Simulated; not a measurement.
# P: one candidate of a structure search

Aim: relax a trial structure of P and see where it ends.

Method: DFT PBE, scalar-relativistic, plane waves, PAW.

## (1) The structure to begin with

The structure is hexagonal, space group P6_3/mmc (No. 194). The conventional cell has a = 3.598 Å, b = 3.598 Å, c = 16.969 Å, α = 90.00°, β = 90.00°, γ = 120.00°. Around P (site symmetry 3m) lie 3 P at 2.15 Å. Around P (site symmetry -6m2) lie 2 P at 2.21 Å. P (site symmetry 3m) is surrounded by 4 P at 2.15 to 2.21 Å.

As a file:

```
P
1.0
     3.59840    0.00000    0.00000
    -1.79920    3.11631    0.00000
     0.00000    0.00000   16.96879
P
10
Direct
  0.33333 0.66667 0.91155
  0.66667 0.33333 0.41155
  0.66667 0.33333 0.75000
  0.33333 0.66667 0.58845
  0.66667 0.33333 0.08845
  0.33333 0.66667 0.25000
  0.66667 0.33333 0.61995
  0.66667 0.33333 0.88005
  0.33333 0.66667 0.38005
  0.33333 0.66667 0.11995
```

A structure generator made this guess: one element on all sites of the Y3H2 type (P6_3/mmc, No. 194). Lengths come from tabulated atomic sizes and are only a guess.

## (2) A first look at the guess

input.yaml reads:

```yaml
crystal:
  lattice:
    - [3.59840424, 0.0, 0.0]
    - [-1.79920212, 3.11630949, 0.0]
    - [0.0, 0.0, 16.96879054]
  atoms:
    - { symbol: P, position: [0.33333333, 0.66666667, 0.91154808] }
    - { symbol: P, position: [0.66666667, 0.33333333, 0.41154808] }
    - { symbol: P, position: [0.66666667, 0.33333333, 0.75] }
    - { symbol: P, position: [0.33333333, 0.66666667, 0.58845192] }
    - { symbol: P, position: [0.66666667, 0.33333333, 0.08845192] }
    - { symbol: P, position: [0.33333333, 0.66666667, 0.25] }
    - { symbol: P, position: [0.66666667, 0.33333333, 0.61995381] }
    - { symbol: P, position: [0.66666667, 0.33333333, 0.88004619] }
    - { symbol: P, position: [0.33333333, 0.66666667, 0.38004619] }
    - { symbol: P, position: [0.33333333, 0.66666667, 0.11995381] }
basis:
  ecutwfc: 420
kpoints:
  mp_grid: { grid: [6, 6, 1] }
hamiltonian:
  xc: pbe
scf:
  occupations: { method: gaussian, width: 0.1 }
  lower_state_search: "off"
output:
  forces: true
  stress: true
  eigenvalues: true
```

Launch:

```
$ dft run input.yaml --threads 1 --pin off --max-ram 2560MiB --backend cpu --events-out ev --progress --plain --runs-dir out
```

Standard output (excerpt; [...] marks lines left out):

```text
Warning: RAYON_NUM_THREADS=1 ignored (pool sized by the plan → 1); use --threads N
[...]
Pseudopotentials: kind: paw
Pseudopotential: P, paw, valence charge 5, recommended cutoff 420 eV (normal), P.paw
Functional definition: PBE
[...]
Crystal: 10 atoms, lattice volume = 190.284 Å³
Basis set: ecut = 420 eV, 3669 PW (Γ), exchange–correlation on 50×50×240 points (8 copies of the dense FFT grid, shifted against one another)
Bands: 35, of which v1, the nominal top of the filled ones, is band 25 counted from 1 (24 counted from 0)
Symmetry: 24 space group operations
Space group: P63/mmc (ITA 194), of the structure as read, at distance tolerance 5.8e-5 Å
k-points: 7 of 36
[...]
Entropy (-TS):   -0.041206 eV (-4.121 meV/atom)
Fermi energy:    7.434206 eV
[...]
--- Forces (eV/Å), atoms counted from 1 ---
  atom   1  P      0.00000000     0.00000000     2.10873337
  atom   2  P      0.00000000    -0.00000000     2.10873337
  atom   3  P      0.00000000    -0.00000000     0.00000000
  atom   4  P      0.00000000     0.00000000    -2.10873337
  atom   5  P     -0.00000000    -0.00000000    -2.10873337
  atom   6  P      0.00000000     0.00000000     0.00000000
  atom   7  P      0.00000000    -0.00000000     1.14399691
  atom   8  P      0.00000000    -0.00000000    -1.14399691
[...]
--- Stress (GPa, compression-positive) ---
        7.516453       0.000000       0.000000
       -0.000000       7.516453       0.000000
        0.000000       0.000000      13.041464
  P = ⅓ Tr σ = 9.3581 GPa (93.581 kbar)
--- Band table (eV; the first three rows and the last of 7) ---
[...]
```

Wall time 1.9 s (1 thread of Intel Xeon 6975P-C (Granite Rapids), shared host); peak memory 0.41 GiB.

Read-out: pressure 9.4 GPa, largest force 2.11 eV/Å, gap on this mesh none (metal). A guess like this is first relaxed loosely on the coarse mesh.

[end of part 1 of 3]
